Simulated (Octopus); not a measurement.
## HfB: equation of state with PBE

The system is HfB.

```xyz
2
Lattice="0.0000 2.3100 2.3100 2.3100 0.0000 2.3100 2.3100 2.3100 0.0000" Properties=species:S:1:pos:R:3 pbc="T T T"
Hf    2.3100    2.3100    2.3100
B     0.0000    0.0000    0.0000
```

```json
{
  "Program": "Octopus 16.4",
  "Task": "equation of state",
  "Functional": "PBE",
  "Potentials or basis": "pseudodojo_pbe (PseudoDojo 0.5, PBE)",
  "k mesh": "10 × 10 × 10",
  "Occupations": "fermi-dirac, width 0.05 eV",
  "Spin": "no spin polarisation",
  "Eigensolver": "chebyshev_filter",
  "Volume scales": "[0.94, 0.96, 0.98, 1.0, 1.02, 1.04, 1.06]",
  "k-point symmetries used": "yes",
  "ConvRelDens": "3e-07",
  "ExtraStates": "8",
  "DerivativesOrder": "8"
}
```

```
Equilibrium volume : 13.45 Å³/atom (rough: see the caveat)
Bulk modulus       : 437 GPa (rough)
```

Energy against volume, from the lowest point:
| volume (Å³/atom) | energy (meV/atom) |
| --- | --- |
| 11.587 | 290.44 |
| 11.833 | 230.97 |
| 12.080 | 157.75 |
| 12.326 | 106.32 |
| 12.573 | 62.74 |
| 12.819 | 28.47 |
| 13.066 | 0.00 |

All runs of the series together: 30 min on 1 thread of Arm Neoverse V1, with other jobs on the host.

Caveat: the minimum lies near or beyond the end of the volumes run; the points scatter about the fit; the fit is doubtful: noisy points or a state that changes with volume; the number of grid points is fixed, so the spacing changes with the cell, which shifts volumes and moduli. Spin-orbit coupling is left out, which matters for the levels of Hf.
